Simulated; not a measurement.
# BeGe (triplet): B2PLYP, RPA-PBE over a scan of the distance Ge1–Be2, cc-pVDZ

How well do these functionals follow the top wave-function level for BeGe (triplet) over a scan of the distance Ge1–Be2?

The runs use an electronic-structure code, Gaussian basis; cc-pVDZ, all electrons in the functionals, frozen cores in the correlation of double hybrids and RPA.

The runs, in order: B2PLYP, RPA-PBE, at 1.741 Å; 1.994 Å; 2.168 Å; 2.420 Å; 2.607 Å; 2.935 Å; 3.504 Å; 4.095 Å; 4.790 Å; 5.722 Å; 7.443 Å.

22 further runs of the same task are left out: 4 for a known fault of the program, 15 that didn't finish, 3 set aside as unsound or not needed. Runs told in other sessions of the task aren't counted.

## (1) What is computed

The geometry derives from a PBE0/def2-TZVP stationary point (not a proven minimum). One bond is set to the value named and the two fragments are kept rigid. No spin-orbit coupling is included. The filled d shell of Ge may be among the frozen orbitals whatever the setting's name suggests.

2 atoms, charge 0, spin multiplicity 3.

Atoms are counted from 1 here; the program's logs count them from 0.


No dispersion term is added.

The geometry shown and the zero of energy belong to the point 2.168 Å. The yardstick, FCI, and other wave-function levels (R restricted, U unrestricted, valence and pair active spaces) come from earlier runs.

## (2) B2PLYP, 1.741 Å

File in.yaml:

```yaml
crystal:
  periodic: [false, false, false]
  atoms:
    - {symbol: Ge, position_ang: [0.000000, 0.000000, 0.000000]}
    - {symbol: Be, position_ang: [0.000000, 0.000000, 1.741000]}
basis:
  gaussian: {orbitals: cc-pVDZ}
magnetization: {spin_polarized: true, initial_magnetization: 2}
hamiltonian: {xc: {name: B2PLYP}}
correlation: {electrons: outside_noble_gas}
```

Run with:

```
$ dft run in.yaml --threads 1 --pin off --events-out ev --progress --plain --max-ram 2393MiB
```

The program printed:

```text
Functional definition: B2PLYP
  name "B2PLYP"
  cite "Grimme, J. Chem. Phys. 124, 034108 (2006) doi:10.1063/1.2148954"
  cite "Becke, Phys. Rev. A 38, 3098 (1988) doi:10.1103/PhysRevA.38.3098"
  cite "Lee, Yang & Parr, Phys. Rev. B 37, 785 (1988) doi:10.1103/PhysRevB.37.785"
  parameter a = 0.53
  parameter c = 0.27
  exchange = (1 - a)*b88_x + a*exact_x
  correlation = (1 - c)*lyp_c + c*(mp2_os + mp2_ss)
459 factors; integrals over basis functions are off by at most 1.0e-3 eV
mean field evaluation 1: about -56900.8166 eV, gradient 5.1e0 eV
mean field evaluation 2: about -56900.9244 eV, gradient 5.2e0 eV
mean field evaluation 4: about -56901.2797 eV, gradient 8.6e-1 eV
mean field evaluation 8: about -56901.3039 eV, gradient 8.4e-2 eV
mean field evaluation 16: about -56901.2700 eV, gradient 1.2e0 eV
mean field evaluation 32: about -56898.0471 eV, gradient 8.2e0 eV
mean field evaluation 64: about -56901.3175 eV, gradient 3.9e-1 eV
mean field evaluation 96: about -56901.3027 eV, gradient 4.6e-2 eV
mean field evaluation 128: about -56901.2322 eV, gradient 1.3e0 eV
mean field -56901.32207800 eV, -2091.0850172650 hartree, gradient 3.4e-6 eV, S^2 2.261727; 9 other end points of the search recorded, 0 dependent functions left out
15 core orbitals not correlated: weight in the atoms' cores, before any rotation towards them, 0.999 or more for the frozen orbitals, at most 0.001 for the correlated occupied ones
reference -56901.32218709 eV, -2091.0850212741 hartree; 4, 2 occupied and 22, 24 virtual orbitals, 459 factors
second order -3.04357633 eV of doubles, -0.00000000 eV of singles
Total energy: -56902.14395270 eV, -2091.1152206032 hartree
```

Run time: 13 s. Hardware: 1 thread of Arm Neoverse V1, shared host.

From the report: ⟨S²⟩ of the determinant 2.262 (pure triplet: 2.00).

## (3) B2PLYP, 1.994 Å

in.yaml, as its differences from that of step 2:

```diff
@@ -4,3 +4,3 @@
     - {symbol: Ge, position_ang: [0.000000, 0.000000, 0.000000]}
-    - {symbol: Be, position_ang: [0.000000, 0.000000, 1.741000]}
+    - {symbol: Be, position_ang: [0.000000, 0.000000, 1.994000]}
 basis:
```

Launched as before.

The program printed, shortened:

```text
Functional definition: B2PLYP
  name "B2PLYP"
  cite "Grimme, J. Chem. Phys. 124, 034108 (2006) doi:10.1063/1.2148954"
  cite "Becke, Phys. Rev. A 38, 3098 (1988) doi:10.1103/PhysRevA.38.3098"
  cite "Lee, Yang & Parr, Phys. Rev. B 37, 785 (1988) doi:10.1103/PhysRevB.37.785"
[...]
459 factors; integrals over basis functions are off by at most 1.1e-3 eV
[...]
mean field -56902.56965711 eV, -2091.1308649517 hartree, gradient 1.5e-6 eV, S^2 2.329787; 7 other end points of the search recorded, 0 dependent functions left out
15 core orbitals not correlated: weight in the atoms' cores, before any rotation towards them, 0.999 or more for the frozen orbitals, at most 0.000 for the correlated occupied ones
reference -56902.56976702 eV, -2091.1308689909 hartree; 4, 2 occupied and 22, 24 virtual orbitals, 459 factors
second order -2.98047641 eV of doubles, -0.00000000 eV of singles
Total energy: -56903.37449565 eV, -2091.1604422227 hartree
```

Run time: 7 s. Hardware: 1 thread of Arm Neoverse V1, shared host.

From the report: ⟨S²⟩ of the determinant 2.330 (pure triplet: 2.00).

## (4) B2PLYP, 2.168 Å

in.yaml, as its differences from that of step 3:

```diff
@@ -4,3 +4,3 @@
     - {symbol: Ge, position_ang: [0.000000, 0.000000, 0.000000]}
-    - {symbol: Be, position_ang: [0.000000, 0.000000, 1.994000]}
+    - {symbol: Be, position_ang: [0.000000, 0.000000, 2.167800]}
 basis:
```

Launched as before.

The program printed, shortened:

```text
Functional definition: B2PLYP
  name "B2PLYP"
  cite "Grimme, J. Chem. Phys. 124, 034108 (2006) doi:10.1063/1.2148954"
  cite "Becke, Phys. Rev. A 38, 3098 (1988) doi:10.1103/PhysRevA.38.3098"
  cite "Lee, Yang & Parr, Phys. Rev. B 37, 785 (1988) doi:10.1103/PhysRevB.37.785"
[...]
459 factors; integrals over basis functions are off by at most 9.3e-4 eV
[...]
mean field -56902.75968354 eV, -2091.1378482944 hartree, gradient 7.6e-6 eV, S^2 2.352389; 9 other end points of the search recorded, 0 dependent functions left out
15 core orbitals not correlated: weight in the atoms' cores, before any rotation towards them, 1.000 or more for the frozen orbitals, at most 0.000 for the correlated occupied ones
reference -56902.75979453 eV, -2091.1378523731 hartree; 4, 2 occupied and 22, 24 virtual orbitals, 459 factors
second order -2.90706279 eV of doubles, -0.00000000 eV of singles
Total energy: -56903.54470148 eV, -2091.1666971715 hartree
```

It took 7 s on 1 thread of Arm Neoverse V1, shared host.

From the report: ⟨S²⟩ of the determinant 2.352 (pure triplet: 2.00).

## (5) B2PLYP, 2.420 Å

in.yaml, as its differences from that of step 4:

```diff
@@ -4,3 +4,3 @@
     - {symbol: Ge, position_ang: [0.000000, 0.000000, 0.000000]}
-    - {symbol: Be, position_ang: [0.000000, 0.000000, 2.167800]}
+    - {symbol: Be, position_ang: [0.000000, 0.000000, 2.420000]}
 basis:
```

The command is unchanged.

The program printed, shortened:

```text
Functional definition: B2PLYP
  name "B2PLYP"
  cite "Grimme, J. Chem. Phys. 124, 034108 (2006) doi:10.1063/1.2148954"
  cite "Becke, Phys. Rev. A 38, 3098 (1988) doi:10.1103/PhysRevA.38.3098"
  cite "Lee, Yang & Parr, Phys. Rev. B 37, 785 (1988) doi:10.1103/PhysRevB.37.785"
[...]
459 factors; integrals over basis functions are off by at most 7.9e-4 eV
[...]
mean field -56902.64325611 eV, -2091.1335696652 hartree, gradient 6.1e-6 eV, S^2 2.330675; 4 other end points of the search recorded, 0 dependent functions left out
15 core orbitals not correlated: weight in the atoms' cores, before any rotation towards them, 1.000 or more for the frozen orbitals, at most 0.000 for the correlated occupied ones
reference -56902.64336921 eV, -2091.1335738215 hartree; 4, 2 occupied and 22, 24 virtual orbitals, 459 factors
second order -2.80204091 eV of doubles, -0.00000000 eV of singles
Total energy: -56903.39992026 eV, -2091.1613765596 hartree
```

Run time: 3.7 s. Hardware: 1 thread of Arm Neoverse V1, shared host.

From the report: ⟨S²⟩ of the determinant 2.331 (pure triplet: 2.00).

From 2.168 Å: +3.3 kcal/mol.

## (6) B2PLYP, 2.607 Å

in.yaml, as its differences from that of step 5:

```diff
@@ -4,3 +4,3 @@
     - {symbol: Ge, position_ang: [0.000000, 0.000000, 0.000000]}
-    - {symbol: Be, position_ang: [0.000000, 0.000000, 2.420000]}
+    - {symbol: Be, position_ang: [0.000000, 0.000000, 2.607000]}
 basis:
```

Launched as before.

The program printed, shortened:

```text
Functional definition: B2PLYP
  name "B2PLYP"
  cite "Grimme, J. Chem. Phys. 124, 034108 (2006) doi:10.1063/1.2148954"
  cite "Becke, Phys. Rev. A 38, 3098 (1988) doi:10.1103/PhysRevA.38.3098"
  cite "Lee, Yang & Parr, Phys. Rev. B 37, 785 (1988) doi:10.1103/PhysRevB.37.785"
[...]
459 factors; integrals over basis functions are off by at most 1.1e-3 eV
[...]
mean field -56902.45523599 eV, -2091.1266600531 hartree, gradient 1.5e-6 eV, S^2 2.276265; 4 other end points of the search recorded, 0 dependent functions left out
15 core orbitals not correlated: weight in the atoms' cores, before any rotation towards them, 1.000 or more for the frozen orbitals, at most 0.000 for the correlated occupied ones
reference -56902.45535077 eV, -2091.1266642712 hartree; 4, 2 occupied and 22, 24 virtual orbitals, 459 factors
second order -2.72935344 eV of doubles, -0.00000000 eV of singles
Total energy: -56903.19227620 eV, -2091.1537457812 hartree
```

It took 4.1 s on 1 thread of Arm Neoverse V1, shared host.

From the report: ⟨S²⟩ of the determinant 2.276 (pure triplet: 2.00).

From 2.168 Å: +8.1 kcal/mol.

## (7) B2PLYP, 2.935 Å

in.yaml, as its differences from that of step 6:

```diff
@@ -4,3 +4,3 @@
     - {symbol: Ge, position_ang: [0.000000, 0.000000, 0.000000]}
-    - {symbol: Be, position_ang: [0.000000, 0.000000, 2.607000]}
+    - {symbol: Be, position_ang: [0.000000, 0.000000, 2.935000]}
 basis:
```

Same command.

The program printed, shortened:

```text
Functional definition: B2PLYP
  name "B2PLYP"
  cite "Grimme, J. Chem. Phys. 124, 034108 (2006) doi:10.1063/1.2148954"
  cite "Becke, Phys. Rev. A 38, 3098 (1988) doi:10.1103/PhysRevA.38.3098"
  cite "Lee, Yang & Parr, Phys. Rev. B 37, 785 (1988) doi:10.1103/PhysRevB.37.785"
[...]
459 factors; integrals over basis functions are off by at most 1.2e-3 eV
[...]
mean field -56902.14965839 eV, -2091.1154302835 hartree, gradient 3.9e-6 eV, S^2 2.142725; 6 other end points of the search recorded, 0 dependent functions left out
15 core orbitals not correlated: weight in the atoms' cores, before any rotation towards them, 1.000 or more for the frozen orbitals, at most 0.000 for the correlated occupied ones
reference -56902.14977623 eV, -2091.1154346142 hartree; 4, 2 occupied and 22, 24 virtual orbitals, 459 factors
second order -2.61752450 eV of doubles, -0.00000000 eV of singles
Total energy: -56902.85650785 eV, -2091.1414065221 hartree
```

It took 5.5 s on 1 thread of Arm Neoverse V1, shared host.

From the report: ⟨S²⟩ of the determinant 2.143 (pure triplet: 2.00).

From 2.168 Å: +15.9 kcal/mol.

## (8) B2PLYP, 3.504 Å

in.yaml, as its differences from that of step 7:

```diff
@@ -4,3 +4,3 @@
     - {symbol: Ge, position_ang: [0.000000, 0.000000, 0.000000]}
-    - {symbol: Be, position_ang: [0.000000, 0.000000, 2.935000]}
+    - {symbol: Be, position_ang: [0.000000, 0.000000, 3.504000]}
 basis:
```

Launched as before.

The program printed, shortened:

```text
Functional definition: B2PLYP
  name "B2PLYP"
  cite "Grimme, J. Chem. Phys. 124, 034108 (2006) doi:10.1063/1.2148954"
  cite "Becke, Phys. Rev. A 38, 3098 (1988) doi:10.1103/PhysRevA.38.3098"
  cite "Lee, Yang & Parr, Phys. Rev. B 37, 785 (1988) doi:10.1103/PhysRevB.37.785"
[...]
459 factors; integrals over basis functions are off by at most 9.3e-4 eV
[...]
mean field -56901.87461843 eV, -2091.1053227515 hartree, gradient 8.2e-6 eV, S^2 2.017686; 6 other end points of the search recorded, 0 dependent functions left out
15 core orbitals not correlated: weight in the atoms' cores, before any rotation towards them, 1.000 or more for the frozen orbitals, at most 0.000 for the correlated occupied ones
reference -56901.87474193 eV, -2091.1053272900 hartree; 4, 2 occupied and 22, 24 virtual orbitals, 459 factors
second order -2.48579126 eV of doubles, -0.00000000 eV of singles
Total energy: -56902.54590557 eV, -2091.1299920988 hartree
```

Wall time 6.5 s (1 thread of Arm Neoverse V1, shared host).

From the report: ⟨S²⟩ of the determinant 2.018 (pure triplet: 2.00).

From 2.168 Å: +23.0 kcal/mol.

## (9) B2PLYP, 4.095 Å

in.yaml, as its differences from that of step 8:

```diff
@@ -4,3 +4,3 @@
     - {symbol: Ge, position_ang: [0.000000, 0.000000, 0.000000]}
-    - {symbol: Be, position_ang: [0.000000, 0.000000, 3.504000]}
+    - {symbol: Be, position_ang: [0.000000, 0.000000, 4.095000]}
 basis:
```

Same command.

The program printed, shortened:

```text
Functional definition: B2PLYP
  name "B2PLYP"
  cite "Grimme, J. Chem. Phys. 124, 034108 (2006) doi:10.1063/1.2148954"
  cite "Becke, Phys. Rev. A 38, 3098 (1988) doi:10.1103/PhysRevA.38.3098"
  cite "Lee, Yang & Parr, Phys. Rev. B 37, 785 (1988) doi:10.1103/PhysRevB.37.785"
[...]
459 factors; integrals over basis functions are off by at most 2.8e-4 eV
[...]
mean field -56901.77971562 eV, -2091.1018351375 hartree, gradient 2.5e-8 eV, S^2 2.004782; 6 other end points of the search recorded, 0 dependent functions left out
15 core orbitals not correlated: weight in the atoms' cores, before any rotation towards them, 1.000 or more for the frozen orbitals, at most 0.000 for the correlated occupied ones
reference -56901.77984565 eV, -2091.1018399159 hartree; 4, 2 occupied and 22, 24 virtual orbitals, 459 factors
second order -2.41522328 eV of doubles, -0.00000000 eV of singles
Total energy: -56902.43195593 eV, -2091.1258045269 hartree
```

It took 7 s on 1 thread of Arm Neoverse V1, shared host.

From the report: ⟨S²⟩ of the determinant 2.005 (pure triplet: 2.00).

From 2.168 Å: +25.7 kcal/mol.

## (10) B2PLYP, 4.790 Å

in.yaml, as its differences from that of step 9:

```diff
@@ -4,3 +4,3 @@
     - {symbol: Ge, position_ang: [0.000000, 0.000000, 0.000000]}
-    - {symbol: Be, position_ang: [0.000000, 0.000000, 4.095000]}
+    - {symbol: Be, position_ang: [0.000000, 0.000000, 4.790000]}
 basis:
```

Same command.

The program printed, shortened:

```text
Functional definition: B2PLYP
  name "B2PLYP"
  cite "Grimme, J. Chem. Phys. 124, 034108 (2006) doi:10.1063/1.2148954"
  cite "Becke, Phys. Rev. A 38, 3098 (1988) doi:10.1103/PhysRevA.38.3098"
  cite "Lee, Yang & Parr, Phys. Rev. B 37, 785 (1988) doi:10.1103/PhysRevB.37.785"
[...]
459 factors; integrals over basis functions are off by at most 2.3e-4 eV
[...]
mean field -56901.74769041 eV, -2091.1006582327 hartree, gradient 4.7e-10 eV, S^2 2.004073; 7 other end points of the search recorded, 0 dependent functions left out
15 core orbitals not correlated: weight in the atoms' cores, before any rotation towards them, 1.000 or more for the frozen orbitals, at most 0.000 for the correlated occupied ones
reference -56901.74782761 eV, -2091.1006632746 hartree; 4, 2 occupied and 22, 24 virtual orbitals, 459 factors
second order -2.38714836 eV of doubles, -0.00000000 eV of singles
Total energy: -56902.39235766 eV, -2091.1243493173 hartree
```

Run time: 14 s. Hardware: 1 thread of Arm Neoverse V1, shared host.

From the report: ⟨S²⟩ of the determinant 2.004 (pure triplet: 2.00).

From 2.168 Å: +26.6 kcal/mol.

## (11) B2PLYP, 5.722 Å

in.yaml, as its differences from that of step 10:

```diff
@@ -4,3 +4,3 @@
     - {symbol: Ge, position_ang: [0.000000, 0.000000, 0.000000]}
-    - {symbol: Be, position_ang: [0.000000, 0.000000, 4.790000]}
+    - {symbol: Be, position_ang: [0.000000, 0.000000, 5.722000]}
 basis:
```

Launched as before.

The program printed, shortened:

```text
Functional definition: B2PLYP
  name "B2PLYP"
  cite "Grimme, J. Chem. Phys. 124, 034108 (2006) doi:10.1063/1.2148954"
  cite "Becke, Phys. Rev. A 38, 3098 (1988) doi:10.1103/PhysRevA.38.3098"
  cite "Lee, Yang & Parr, Phys. Rev. B 37, 785 (1988) doi:10.1103/PhysRevB.37.785"
[...]
459 factors; integrals over basis functions are off by at most 3.2e-4 eV
[...]
mean field -56901.74121588 eV, -2091.1004202980 hartree, gradient 2.1e-9 eV, S^2 2.004031; 6 other end points of the search recorded, 0 dependent functions left out
15 core orbitals not correlated: weight in the atoms' cores, before any rotation towards them, 1.000 or more for the frozen orbitals, at most 0.000 for the correlated occupied ones
reference -56901.74136518 eV, -2091.1004257847 hartree; 4, 2 occupied and 22, 24 virtual orbitals, 459 factors
second order -2.37731253 eV of doubles, -0.00000000 eV of singles
Total energy: -56902.38323956 eV, -2091.1240142333 hartree
```

It took 7.5 s on 1 thread of Arm Neoverse V1, shared host.

From the report: ⟨S²⟩ of the determinant 2.004 (pure triplet: 2.00).

From 2.168 Å: +26.8 kcal/mol.

## (12) B2PLYP, 7.443 Å

in.yaml, as its differences from that of step 11:

```diff
@@ -4,3 +4,3 @@
     - {symbol: Ge, position_ang: [0.000000, 0.000000, 0.000000]}
-    - {symbol: Be, position_ang: [0.000000, 0.000000, 5.722000]}
+    - {symbol: Be, position_ang: [0.000000, 0.000000, 7.443000]}
 basis:
```

Launched as before.

The program printed, shortened:

```text
Functional definition: B2PLYP
  name "B2PLYP"
  cite "Grimme, J. Chem. Phys. 124, 034108 (2006) doi:10.1063/1.2148954"
  cite "Becke, Phys. Rev. A 38, 3098 (1988) doi:10.1103/PhysRevA.38.3098"
  cite "Lee, Yang & Parr, Phys. Rev. B 37, 785 (1988) doi:10.1103/PhysRevB.37.785"
[...]
459 factors; integrals over basis functions are off by at most 1.7e-4 eV
[...]
mean field -56901.73996510 eV, -2091.1003743329 hartree, gradient 2.8e-10 eV, S^2 2.003937; 6 other end points of the search recorded, 0 dependent functions left out
15 core orbitals not correlated: weight in the atoms' cores, before any rotation towards them, 1.000 or more for the frozen orbitals, at most 0.000 for the correlated occupied ones
reference -56901.74013162 eV, -2091.1003804521 hartree; 4, 2 occupied and 22, 24 virtual orbitals, 459 factors
second order -2.37255312 eV of doubles, -0.00000000 eV of singles
Total energy: -56902.38072096 eV, -2091.1239216763 hartree
```

Wall time 8.5 s (1 thread of Arm Neoverse V1, shared host).

From the report: ⟨S²⟩ of the determinant 2.004 (pure triplet: 2.00).

From 2.168 Å: +26.8 kcal/mol.

## (13) RPA-PBE, 1.741 Å

File in.yaml:

```yaml
crystal:
  periodic: [false, false, false]
  atoms:
    - {symbol: Ge, position_ang: [0.000000, 0.000000, 0.000000]}
    - {symbol: Be, position_ang: [0.000000, 0.000000, 1.741000]}
basis:
  gaussian: {orbitals: cc-pVDZ}
magnetization: {spin_polarized: true, initial_magnetization: 2}
hamiltonian: {xc: {name: PBE}}
correlation: {method: rpa, electrons: outside_noble_gas}
```

Same command.

The program printed, shortened:

```text
Functional definition: PBE
  name "PBE"
  cite "Perdew, Burke & Ernzerhof, Phys. Rev. Lett. 77, 3865 (1996) doi:10.1103/PhysRevLett.77.3865"
  parent pbe
[...]
459 factors; integrals over basis functions are off by at most 1.0e-3 eV
[...]
mean field -56904.79271904 eV, -2091.2125609709 hartree, gradient 5.8e-6 eV, S^2 2.028198; 9 other end points of the search recorded, 0 dependent functions left out
15 core orbitals not correlated: weight in the atoms' cores, before any rotation towards them, 0.998 or more for the frozen orbitals, at most 0.001 for the correlated occupied ones
reference -56866.45520796 eV, -2089.8036834247 hartree; 4, 2 occupied and 22, 24 virtual orbitals, 459 factors
Total energy: -56871.67315502 eV, -2089.9954394426 hartree
```

Run time: 6.5 s. Hardware: 1 thread of Arm Neoverse V1, shared host.

From the report: ⟨S²⟩ of the determinant 2.028 (pure triplet: 2.00).

## (14) RPA-PBE, 1.994 Å

in.yaml, as its differences from that of step 13:

```diff
@@ -4,3 +4,3 @@
     - {symbol: Ge, position_ang: [0.000000, 0.000000, 0.000000]}
-    - {symbol: Be, position_ang: [0.000000, 0.000000, 1.741000]}
+    - {symbol: Be, position_ang: [0.000000, 0.000000, 1.994000]}
 basis:
```

Same command.

The program printed, shortened:

```text
Functional definition: PBE
  name "PBE"
  cite "Perdew, Burke & Ernzerhof, Phys. Rev. Lett. 77, 3865 (1996) doi:10.1103/PhysRevLett.77.3865"
  parent pbe
[...]
459 factors; integrals over basis functions are off by at most 1.1e-3 eV
[...]
mean field -56906.01152379 eV, -2091.2573512191 hartree, gradient 4.8e-6 eV, S^2 2.041808; 9 other end points of the search recorded, 0 dependent functions left out
15 core orbitals not correlated: weight in the atoms' cores, before any rotation towards them, 0.999 or more for the frozen orbitals, at most 0.000 for the correlated occupied ones
reference -56867.76895265 eV, -2089.8519626517 hartree; 4, 2 occupied and 22, 24 virtual orbitals, 459 factors
Total energy: -56873.07432918 eV, -2090.0469316429 hartree
```

Run time: 6 s. Hardware: 1 thread of Arm Neoverse V1, shared host.

From the report: ⟨S²⟩ of the determinant 2.042 (pure triplet: 2.00).

## (15) RPA-PBE, 2.168 Å

in.yaml, as its differences from that of step 14:

```diff
@@ -4,3 +4,3 @@
     - {symbol: Ge, position_ang: [0.000000, 0.000000, 0.000000]}
-    - {symbol: Be, position_ang: [0.000000, 0.000000, 1.994000]}
+    - {symbol: Be, position_ang: [0.000000, 0.000000, 2.167800]}
 basis:
```

Launched as before.

The program printed, shortened:

```text
Functional definition: PBE
  name "PBE"
  cite "Perdew, Burke & Ernzerhof, Phys. Rev. Lett. 77, 3865 (1996) doi:10.1103/PhysRevLett.77.3865"
  parent pbe
[...]
459 factors; integrals over basis functions are off by at most 9.3e-4 eV
[...]
mean field -56906.17320037 eV, -2091.2632927239 hartree, gradient 4.4e-6 eV, S^2 2.056122; 9 other end points of the search recorded, 0 dependent functions left out
15 core orbitals not correlated: weight in the atoms' cores, before any rotation towards them, 0.999 or more for the frozen orbitals, at most 0.000 for the correlated occupied ones
reference -56867.99201295 eV, -2089.8601599665 hartree; 4, 2 occupied and 22, 24 virtual orbitals, 459 factors
Total energy: -56873.32144405 eV, -2090.0560129470 hartree
```

Wall time 6 s (1 thread of Arm Neoverse V1, shared host).

From the report: ⟨S²⟩ of the determinant 2.056 (pure triplet: 2.00).

[end of part 1 of 2]
